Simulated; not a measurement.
# KP2Rh2: a trial structure relaxed, part 2 of 2

Where does KP2Rh2 go from the start given, structure reported for this formula (I4/mmm, No. 139)?

DFT r2SCAN, scalar-relativistic, plane waves, PAW.

**4. The relaxation**

Contents of input.yaml:

```yaml
crystal:
  lattice:
    - [-1.9503326188, 1.9503326188, 6.5643243069]
    - [1.9503326188, -1.9503326188, 6.5643243069]
    - [1.9503326188, 1.9503326188, -6.5643243069]
  atoms:
    - { symbol: K, position: [0.0, 0.0, 0.0] }
    - { symbol: P, position: [0.3465469786, 0.3465469786, 0.0] }
    - { symbol: P, position: [0.6534530214, 0.6534530214, 0.0] }
    - { symbol: Rh, position: [0.75, 0.25, 0.5] }
    - { symbol: Rh, position: [0.25, 0.75, 0.5] }
basis:
  ecutwfc: 500
kpoints:
  mp_grid: { grid: [14, 14, 14] }
hamiltonian:
  xc: r2scan
scf:
  occupations: { method: gaussian, width: 0.1 }
output:
  forces: true
  stress: true
  eigenvalues: true
relax:
  adjacent_minimum: "off"
  f_tol: 0.01
  max_steps: 80
  cell: { stress_tol: 0.05 }
```

Launch:

```
$ dft run input.yaml --threads 1 --pin off --max-ram 2560MiB --backend cpu --events-out ev --progress --plain --runs-dir out
```

Standard output:

```text
Warning: RAYON_NUM_THREADS=1 ignored (pool sized by the plan → 1); use --threads N
basis.fft_grid_basis auto: the FFT boxes are laid along the combinations [[1, 0, 1], [0, 1, 1], [0, 0, 1]] of the cell's own vectors, 3.901, 3.901 and 7.120 Å long. The dense box has 30×30×54 points. Along the cell's own vectors, as sized, it would have 54×54×54, 3.24 times as many. Of the 16 symmetry operations that the crystal satisfies within crystal.symmetry.tolerance (time reversal apart; of a slab, those that keep its plane) the dense box along the cell's own vectors carries 16, and the one as laid loses 12 of those. basis.fft_grid_basis: typed keeps the cell's own vectors: state it where this run's energies or levels are differenced outside the engine with another run's, or held beside a run that keeps those vectors.
Engine: dft, aarch64-unknown-linux-gnu
Pseudopotentials: kind: paw
Pseudopotential: K, paw, valence charge 9, recommended cutoff 500 eV (meta_gga), K.paw
Pseudopotential: P, paw, valence charge 5, recommended cutoff 500 eV (meta_gga), P.paw
Pseudopotential: Rh, paw, valence charge 17, recommended cutoff 500 eV (meta_gga), Rh.paw
Functional definition: r2SCAN
  parameter k0 = 0.174
  parameter k1 = 0.065
  parameter a1 = 4.9479
  exchange = r2scan_x(k0 = k0, k1 = k1, a1 = a1)
  correlation = r2scan_c
Crystal: 5 atoms, lattice volume = 99.877 Å³
Basis set: ecut = 500 eV, 2519 PW (Γ), FFT grids on a1+a3, a2+a3, a3, exchange–correlation on 120×120×216 points (64 copies of the dense FFT grid, shifted against one another)
Bands: 32, of which v1, the nominal top of the filled ones, is band 27 counted from 1 (26 counted from 0)
Symmetry: 16 space group operations
Space group: I4/mmm (ITA 139), of the structure as read, at distance tolerance 4.6e-5 Å
k-points: 244 of 2744
Non-local potential: K, projectors of the file, l = 0: 3, l = 1: 2, l = 2: 2
Non-local potential: P, projectors of the file, l = 0: 2, l = 1: 2, l = 2: 2
Non-local potential: Rh, projectors of the file, l = 0: 3, l = 1: 2, l = 2: 2, l = 3: 1
PAW form: soft (Blöchl's): semilocal exchange-correlation on the pseudo side does not see the compensation charge
PAW frozen core: K, regenerated for the run's functional (the file was generated under x = pbe(κ = 0.804, μ = 0.2195149727645171), c = pbe(β = 0.06672455060314922))
PAW frozen core: P, regenerated for the run's functional (the file was generated under x = pbe(κ = 0.804, μ = 0.2195149727645171), c = pbe(β = 0.06672455060314922))
PAW frozen core: Rh, regenerated for the run's functional (the file was generated under x = pbe(κ = 0.804, μ = 0.2195149727645171), c = pbe(β = 0.06672455060314922))
PAW one-centre angular grid: K, 302 points (default); XC on 160 Gauss nodes
PAW one-centre angular grid: P, 302 points (default); XC on 160 Gauss nodes
PAW one-centre angular grid: Rh, 590 points (default); XC on 160 Gauss nodes
Initial density: superposition of atomic densities (neutral atoms: chi_scale 0, normalization atom), corrected by the library's trained network
Initial wavefunctions: pseudopotential atomic-orbital guess
Functional: x = r2scan, c = r2scan; τ floored in thin density (d = 2e-4 eV/Å³)
SCF iter   1: F=—  HF=-15895.588133 eV  |F-HF|=—  |Δ(HF+E_count)|=         —  Δρ=6.27e-3  dr2=2.42e-2  dr2_τ=4.53e-2  ethr=1.77e-3  ⟨swp⟩=7.4  Hψ=35350  notcnv=0
preconditioner: auto → LDOS  [metal: Δε(μ)=0.017 eV  Ē_g=9.382 eV  σ=0.100 eV  W_gap=0.10  n_scr=24 (ndim 8)  ℏωp=22.0 eV  f_vac=0.029  D(μ)=1.25/eV (n_scr^D=2)  β→1.0]
SCF iter   2: F=—  HF=-15895.618073 eV  |F-HF|=—  |Δ(HF+E_count)|=   2.99e-2  Δρ=2.12e-3  dr2=6.61e-3  dr2_τ=5.93e-4  ethr=4.56e-5  ⟨swp⟩=3.1  Hψ=20197  notcnv=0  defer=217
SCF iter   3: F=—  HF=-15895.616442 eV  |F-HF|=—  |Δ(HF+E_count)|=   1.63e-3  Δρ=7.06e-4  dr2=5.18e-4  dr2_τ=6.84e-5  ethr=1.25e-5  ⟨swp⟩=2.0  Hψ=11996  notcnv=0  defer=217
SCF iter   4: F=—  HF=-15895.616372 eV  |F-HF|=—  |Δ(HF+E_count)|=   7.00e-5  Δρ=2.81e-4  dr2=7.14e-5  dr2_τ=1.09e-5  ethr=9.77e-7  ⟨swp⟩=2.2  Hψ=12246  notcnv=0  defer=217
SCF iter   5: F=—  HF=-15895.616365 eV  |F-HF|=—  |Δ(HF+E_count)|=   7.53e-6  Δρ=7.42e-5  dr2=4.81e-6  dr2_τ=1.07e-7  ethr=1.35e-7  ⟨swp⟩=2.1  Hψ=10956  notcnv=0  defer=217
SCF iter   6: F=—  HF=-15895.616364 eV  |F-HF|=—  |Δ(HF+E_count)|=   6.11e-7  Δρ=1.27e-5  dr2=1.56e-7  dr2_τ=6.86e-9  ethr=9.08e-9  ⟨swp⟩=2.7  Hψ=14680  notcnv=0  defer=217
SCF iter   7: F=-15895.616364 eV  HF=-15895.616364 eV  |F-HF|=7.57e-10  |Δ(HF+E_count)|=   8.80e-9  Δρ=1.56e-6  dr2=1.99e-9  dr2_τ=1.49e-10  ethr=1.89e-10  ⟨swp⟩=10.0  Hψ=36780  notcnv=0
SCF 1 converged in 7 iterations: F = -15895.616364 eV  dr2 = 1.99e-9
relax step   1: F+E_penalty+E_count = -15895.61636395 eV  Δ(F+E_penalty+E_count) = +0.000e0 eV  max|allowed force component| = 5.892e-3 eV/Å  Δτ_max = 0.0000 Å  P = +0.073 GPa  Ω = 99.877 Å³  (7 SCF iters, dr2 threshold 1.00e-7 eV, accepted)
Crystal: 5 atoms, lattice volume = 100.041 Å³
Initial density: handed on by an earlier stage of this run
Initial wavefunctions: those handed on with the density
iter 1 solved again at ethr=2.56e-7 eV; its pass at ethr=3.10e-3 eV (dr2=1.36e-4 eV) is discarded
SCF iter   1: F=—  HF=-15895.616193 eV  |F-HF|=—  |Δ(HF+E_count)|=         —  Δρ=2.74e-4  dr2=1.24e-4  dr2_τ=1.92e-4  ethr=2.56e-7  ⟨swp⟩=3.0  Hψ=38695  notcnv=0
preconditioner: auto → LDOS  [metal: Δε(μ)=0.009 eV  Ē_g=9.375 eV  σ=0.100 eV  W_gap=0.05  n_scr=24 (ndim 8)  ℏωp=22.0 eV  f_vac=0.031  D(μ)=1.24/eV (n_scr^D=2)  β→1.0]
SCF iter   2: F=—  HF=-15895.616433 eV  |F-HF|=—  |Δ(HF+E_count)|=   2.40e-4  Δρ=3.01e-4  dr2=9.89e-5  dr2_τ=1.18e-5  ethr=2.34e-7  ⟨swp⟩=2.1  Hψ=14159  notcnv=0
SCF iter   3: F=—  HF=-15895.616414 eV  |F-HF|=—  |Δ(HF+E_count)|=   1.85e-5  Δρ=3.48e-5  dr2=7.21e-7  dr2_τ=1.67e-7  ethr=1.87e-7  ⟨swp⟩=2.0  Hψ=10606  notcnv=0
SCF iter   4: F=—  HF=-15895.616411 eV  |F-HF|=—  |Δ(HF+E_count)|=   3.51e-6  Δρ=8.58e-6  dr2=5.97e-8  dr2_τ=8.44e-9  ethr=1.36e-9  ⟨swp⟩=2.8  Hψ=17351  notcnv=0
SCF iter   5: F=-15895.616411 eV  HF=-15895.616411 eV  |F-HF|=5.28e-11  |Δ(HF+E_count)|=   4.49e-9  Δρ=1.52e-6  dr2=1.49e-9  dr2_τ=1.14e-10  ethr=4.68e-11  ⟨swp⟩=6.3  Hψ=34501  notcnv=0
SCF 2 converged in 5 iterations: F = -15895.616411 eV  dr2 = 1.49e-9
relax step   2: F+E_penalty+E_count = -15895.61641077 eV  Δ(F+E_penalty+E_count) = -4.681e-5 eV  max|allowed force component| = 1.716e-3 eV/Å  Δτ_max = 0.0021 Å  P = +0.011 GPa  Ω = 100.041 Å³  energy of the carried Pulay correction = -2.175e-5 eV  (5 SCF iters, dr2 threshold 2.48e-8 eV, accepted)
Initial wavefunctions: pseudopotential atomic-orbital guess (no wavefunctions were taken with the density)
iter 1 solved again at ethr=9.43e-8 eV; its pass at ethr=3.10e-3 eV (dr2=5.00e-5 eV) is discarded
SCF iter   1: F=—  HF=-15895.616398 eV  |F-HF|=—  |Δ(HF+E_count)|=         —  Δρ=1.30e-4  dr2=3.09e-7  dr2_τ=6.47e-9  ethr=9.43e-8  ⟨swp⟩=5.0  Hψ=61929  notcnv=0
preconditioner: auto → LDOS  [metal: Δε(μ)=0.013 eV  Ē_g=9.376 eV  σ=0.100 eV  W_gap=0.07  n_scr=24 (ndim 8)  ℏωp=22.0 eV  f_vac=0.031  D(μ)=1.23/eV (n_scr^D=2)  β→1.0]
SCF iter   2: F=—  HF=-15895.616433 eV  |F-HF|=—  |Δ(HF+E_count)|=   3.48e-5  Δρ=5.86e-6  dr2=3.72e-8  dr2_τ=3.21e-9  ethr=5.83e-10  ⟨swp⟩=3.0  Hψ=15376  notcnv=0
SCF iter   3: F=—  HF=-15895.616433 eV  |F-HF|=—  |Δ(HF+E_count)|=   1.72e-9  Δρ=4.07e-6  dr2=1.73e-8  dr2_τ=2.35e-9  ethr=7.01e-11  ⟨swp⟩=2.1  Hψ=13917  notcnv=0
SCF iter   4: F=—  HF=-15895.616433 eV  |F-HF|=—  |Δ(HF+E_count)|=   3.05e-9  Δρ=9.09e-7  dr2=8.99e-10  dr2_τ=8.34e-11  ethr=3.27e-11  ⟨swp⟩=2.0  Hψ=10642  notcnv=0
SCF iter   5: F=—  HF=-15895.616433 eV  |F-HF|=—  |Δ(HF+E_count)|=  2.04e-10  Δρ=2.95e-7  dr2=9.09e-11  dr2_τ=6.32e-12  ethr=1.70e-12  ⟨swp⟩=2.0  Hψ=12344  notcnv=0
SCF iter   6: F=-15895.616433 eV  HF=-15895.616433 eV  |F-HF|=5.46e-12  |Δ(HF+E_count)|=  1.46e-11  Δρ=4.37e-8  dr2=1.78e-12  dr2_τ=1.70e-13  ethr=1.00e-12  ⟨swp⟩=6.6  Hψ=33860  notcnv=0
SCF 3 converged in 6 iterations: F = -15895.616433 eV  dr2 = 1.78e-12
relax step   3: F+E_penalty+E_count = -15895.61643288 eV  Δ(F+E_penalty+E_count) = -2.211e-5 eV  max|allowed force component| = 1.721e-3 eV/Å  Δτ_max = 0.0000 Å  P = +0.011 GPa  Ω = 100.041 Å³  stress off target by 4.54e-2 GPa  SCF on the basis re-selected at this cell (its energy is not comparable with the rows above)  (6 SCF iters)
basis re-selected at this cell: Δ(F+E_penalty+E_count) = -2.211e-5 eV, ΔP = +0.000 GPa vs the last step (what re-selecting the basis moved, of the pressure what is left beyond the Pulay correction that the steps carried, after the strain that the cell walked since its last selection, with what the two solves' SCF thresholds leave and, on support functions, any second-order correction that the steps lacked; it is no measure of the basis error at this ecutwfc). This SCF's stress stands 4.54e-2 GPa from its target on what of the cell is left free (relax.cell.stress_tol is 5.00e-2 GPa) and its largest allowed force component is 1.72e-3 eV/Å (relax.f_tol is 1.00e-2 eV/Å): within both
SCF converged after 6 iterations
Free energy (F): -15895.616433 eV
Harris-Foulkes:  -15895.616433 eV  (|F-HF|=5.46e-12)
Internal energy: -15895.610269 eV  (E = F + TS)
E sigma→0 (E₀):  -15895.613351 eV
Entropy (-TS):   -0.006164 eV (-1.233 meV/atom)
Fermi energy:    10.992432 eV
--- Per-component energies (eV) ---
  E_band       = -637.627968
  E_kinetic    = 1547.832091
  E_local      = -7454.768271  (includes V_loc(G=0)·N_el)
  E_nonlocal   = 788.178160
  E_hartree    = 2980.944680
  E_xc         = -686.882725
  E_vxc        = -949.525660  (∫ρ·V_xc dr)
  E_paw        = -9148.630720  (= ΣΔE_a)
  E_vpaw       = -591.633624  (= ΣTr[D̂ρ^β])
  E_aug_tail   = 0.001331  (compensation charges beyond the density's cutoff)
  E_vtau       = 60.398755  (kinetic-family band-sum trace: ∫τ·v_τ [+ j·A + Jᵃ·Aᵃ] dr)
  E_ewald      = -3921.167027
  E_core_change = -1.117788  (= ΣΔE_core)
  E_smearing   = -0.006164  (= −TS)
  E_closure    = 0.000000  (closes the sum)
  Σ components = -15895.616433   (vs F -15895.616433, Δ=0.00e0)
--- Forces (eV/Å), atoms counted from 1 ---
  atom   1  K     -0.00000000    -0.00000000    -0.00000000
  atom   2  P      0.00000000     0.00000000     0.00172143
  atom   3  P     -0.00000000    -0.00000000    -0.00172143
  atom   4  Rh     0.00000000     0.00000000     0.00000000
  atom   5  Rh    -0.00000000     0.00000000    -0.00000000
  max |Σ_I F_I| component: 2.17e-19 eV/Å
--- Stress (GPa, compression-positive) ---
       -0.005719       0.000000      -0.000000
        0.000000      -0.005719      -0.000000
       -0.000000      -0.000000       0.045384
  P = ⅓ Tr σ = 0.0113 GPa (0.113 kbar)
--- Band table (eV; the first three rows and the last of 244) ---
  k-point 0: bands = ["-70.7881", "-70.7260", "-38.1178", "-38.1178", "-37.8171", "-37.8171", "-37.7662", "-37.6911", "-21.4367", "-4.2177", "-4.1076", "-4.1076", "-2.2090", "-0.9967", "4.3422", "4.7535", "4.7535", "4.7577", "5.0847", "6.8504", "6.8504", "8.3676", "9.1472", "9.1958", "10.3011", "10.3011", "10.7548", "13.1402", "13.7167", "13.7167", "13.8861", "14.4261"]
  k-point 1: bands = ["-70.7866", "-70.7275", "-38.1200", "-38.1016", "-37.8345", "-37.8156", "-37.7643", "-37.6929", "-21.4352", "-4.2107", "-4.1255", "-4.1173", "-2.1280", "-0.9787", "4.4110", "4.6724", "4.8124", "4.8268", "5.2192", "6.7463", "6.8381", "8.3193", "9.0278", "9.1902", "9.7980", "10.0774", "11.0424", "13.1910", "13.2037", "13.2282", "14.4485", "15.0001"]
  k-point 2: bands = ["-70.7823", "-70.7318", "-38.1263", "-38.0562", "-37.8832", "-37.8112", "-37.7589", "-37.6979", "-21.4309", "-4.1920", "-4.1692", "-4.1442", "-1.9053", "-0.9285", "4.3592", "4.7932", "4.9759", "5.0371", "5.5231", "6.4079", "6.8148", "8.1912", "8.7256", "9.0876", "9.1349", "9.5605", "11.2713", "12.4948", "12.7652", "13.1373", "15.0994", "15.8396"]
  k-point 243: bands = ["-70.7881", "-70.7260", "-38.1178", "-38.1178", "-37.8171", "-37.8171", "-37.7662", "-37.6911", "-21.4366", "-4.2680", "-4.1070", "-4.1070", "-1.9985", "-1.1583", "4.2400", "4.7392", "4.7392", "4.7681", "5.0850", "6.8499", "6.8499", "8.3287", "9.1484", "10.3446", "10.3499", "10.3499", "10.7548", "10.9899", "13.7879", "13.7879", "14.9449", "15.4778"]
--- Relaxed structure (2 steps of the walk, 2 accepted, 1 SCFs on fresh bases) ---
  F+E_penalty+E_count = -15895.61643288 eV   max|allowed force component| = 1.721e-3 eV/Å   (the final SCF, on the basis selected at the relaxed cell)
  cell:  # Å, volume = 100.0409 Å³
    - [-1.9508121091479627, 1.9508121091479627, 6.571833050519325]
    - [1.9508121091479627, -1.9508121091479627, 6.571833050519325]
    - [1.9508121091479627, 1.9508121091479627, -6.571833050519325]
  atoms:
    - { symbol: K, position: [-6.6066338090326635e-21, -6.6066338090327094e-21, -1.3269369223607983e-34] }
    - { symbol: P, position: [0.3463883284815527, 0.3463883284815527, 7.061758461219971e-35] }
    - { symbol: P, position: [0.6536116715184472, 0.6536116715184472, 1.3366068631381589e-34] }
    - { symbol: Rh, position: [0.75, 0.25000000000000006, 0.5] }
    - { symbol: Rh, position: [0.25000000000000006, 0.75, 0.5] }
```

Wall time 4.1 min (1 thread of Arm Neoverse V2, shared host); peak memory 1.1 GiB.

Step by step:

| step | energy from step 1 (eV/cell) | largest force component (eV/Å) | pressure (GPa) | volume (Å³) |
| --- | --- | --- | --- | --- |
| 1 | 0.0000 | 0.0059 | 0.07 | 99.88 |
| 2 | 0.0000 | 0.0017 | 0.01 | 100.04 |
| 3 | -0.0001 | 0.0017 | 0.01 | 100.04 |

Step 1 is the start. Step 3 repeats the geometry before it on a plane-wave basis chosen anew for that cell, so its energy need not be comparable with the rows above.

Lengths and angles in the start's conventional setting:

|  | before | after | change |
| --- | --- | --- | --- |
| a (Å) | 3.901 | 3.902 | 0.0 % |
| b (Å) | 3.901 | 3.902 | 0.0 % |
| c (Å) | 13.129 | 13.144 | +0.1 % |
| volume (Å³/atom) | 19.98 | 20.01 | +0.2 % |
| shortest distance (Å) | 2.326 | 2.326 | 0.0 % |
| space group (0.01 Å) | I4/mmm | I4/mmm | same |

The run keeps the 16 symmetry operations of the start, so it could not have lowered the symmetry.

**5. Results**

What follows sums up all 2 parts. Changes of volume or cell count from the first structure of part 1.

Formation energies count from the elements, computed with the same settings in runs not shown here.

| quantity | value |
| --- | --- |
| cell (conventional) | a = 3.902 Å, b = 3.902 Å, c = 13.144 Å, α = 90.00°, β = 90.00°, γ = 90.00° |
| space group | I4/mmm (No. 139) |
| volume | 20.01 Å³/atom |
| gap on the mesh | none (metal) |
| formation energy from the elements | -0.852 eV/atom |

What this shows: The space group stayed I4/mmm, and from the first guess the volume went from 19.59 to 20.01 Å³/atom. With -0.85 eV/atom it lies under the elements, which doesn't yet make it stable against other compounds of them.
